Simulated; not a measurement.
Something may be wrong with this calculation of MgZr2.

input.yaml

```yaml
crystal:
  lattice:
    - [1.6165239216, 0.9333005213, 7.7765134945]
    - [-1.6165239216, 0.9333005213, 7.7765134945]
    - [0.0, -1.8666010426, 7.7765134945]
  atoms:
    - { symbol: Zr, position: [0.78057323, 0.78057323, 0.78057323] }
    - { symbol: Zr, position: [0.21942677, 0.21942677, 0.21942677] }
    - { symbol: Mg, position: [0.0, 0.0, 0.0] }
hamiltonian:
  xc: r2scan
  pseudopotentials: { kind: paw }
kpoints:
  mp_grid: { grid: [10, 10, 10] }
scf:
  occupations: { method: fermi_dirac, width: 0.05 }
  max_iter: 50
output:
  forces: true
  stress: true
  eigenvalues: true
relax:
  f_tol: 0.01
  max_steps: 40
  cell: { stress_tol: 0.05 }
basis:
  ecutrho_ratio: 1
```

Potentials or basis: built-in PAW.

The run is started by

```bash
$ dft run input.yaml --threads 2 --pin off --max-ram 5632MiB --backend cpu --events-out ev --progress --plain --runs-dir out
```

Output:

```text
Warning: basis.ecutrho_ratio = 1 (ecutrho = 500 eV) is below the records' recommended 2000 eV
settings of this run that can trade accuracy for cost: basis.ecutrho_ratio < 4. Do not mix this run's numbers with those of runs without the same settings; the input reference describes each key
Warning: RAYON_NUM_THREADS=2 ignored (pool sized by the plan → 2); use --threads N
The last accepted step is kept in <dir> (removed where the run ends without a failure and the disk answers)
basis.fft_grid_basis auto: the FFT boxes are laid along the combinations [[1, 0, -1], [0, 1, -1], [0, 0, 1]] of the cell's own vectors, 3.233, 3.233 and 7.997 Å long. The dense box has 20×20×48 points. Along the cell's own vectors, as sized, it would have 48×48×48, 5.76 times as many. Of the 12 symmetry operations that the crystal satisfies within crystal.symmetry.tolerance (time reversal apart; of a slab, those that keep its plane) the dense box along the cell's own vectors carries 12, and the one as laid loses 8 of those. basis.fft_grid_basis: typed keeps the cell's own vectors: state it where this run's energies or levels are differenced outside the engine with another run's, or held beside a run that keeps those vectors.
[... 172 lines left out ...]
SCF 12 converged in 5 iterations: F = -10316.625729 eV  dr2 = 3.63e-8
relax step  12: F+E_penalty+E_count = -10316.62572940 eV  Δ(F+E_penalty+E_count) = -1.914e-4 eV  max|allowed force component| = 8.365e-3 eV/Å  Δτ_max = 0.0046 Å  P = +0.021 GPa  Ω = 75.599 Å³  energy of the carried Pulay correction = -7.030e-4 eV  (5 SCF iters, dr2 threshold 8.74e-8 eV, accepted)
iter 1 solved again at ethr=1.98e-5 eV; its pass at ethr=3.10e-3 eV (dr2=6.73e-3 eV) is discarded
SCF iter   1: F=—  HF=-10316.212476 eV  |F-HF|=—  |Δ(HF+E_count)|=         —  Δρ=1.10e-2  dr2=6.80e-3  dr2_τ=4.28e-3  ethr=1.98e-5  ⟨swp⟩=2.0  Hψ=14294  notcnv=0
preconditioner: auto → Kerker (q_TF=auto, 2.388 Å⁻¹)  [metal: Δε(μ)=0.008 eV  Ē_g=2.969 eV  σ=0.050 eV  W_gap=0.04  n_scr=18 (ndim 8)  ℏωp=13.5 eV  f_vac=0.000  D(μ)=1.43/eV (n_scr^D=4)]
SCF iter   2: F=—  HF=-10316.477929 eV  |F-HF|=—  |Δ(HF+E_count)|=   2.65e-1  Δρ=5.98e-3  dr2=1.92e-3  dr2_τ=2.64e-4  ethr=1.98e-5  ⟨swp⟩=2.0  Hψ=4872  notcnv=0
SCF iter   3: F=—  HF=-10316.605190 eV  |F-HF|=—  |Δ(HF+E_count)|=   1.27e-1  Δρ=5.98e-4  dr2=1.76e-4  dr2_τ=3.31e-5  ethr=5.65e-6  ⟨swp⟩=2.0  Hψ=4872  notcnv=0
SCF iter   4: F=—  HF=-10316.606056 eV  |F-HF|=—  |Δ(HF+E_count)|=   8.65e-4  Δρ=1.85e-4  dr2=4.58e-5  dr2_τ=3.75e-7  ethr=5.18e-7  ⟨swp⟩=2.0  Hψ=4403  notcnv=0
```

**Question.** How did it end, and where is the flaw?

**Answer.** The calculation hadn't finished when its time ran out. 

A sound run on the same cell differs in these lines of the main input:
```diff
@@ -17 +16,0 @@
-  max_iter: 50
@@ -26,2 +24,0 @@
-basis:
-  ecutrho_ratio: 1
```

Time and hardware: of two timed runs behind this (inputs of 3 atoms; 1 unconverged or failed), the shorter lasted 52 s of wall time and the longer 4 min, on 2 threads of Arm Neoverse V1. The hosts were shared with other jobs. The program was a development build.
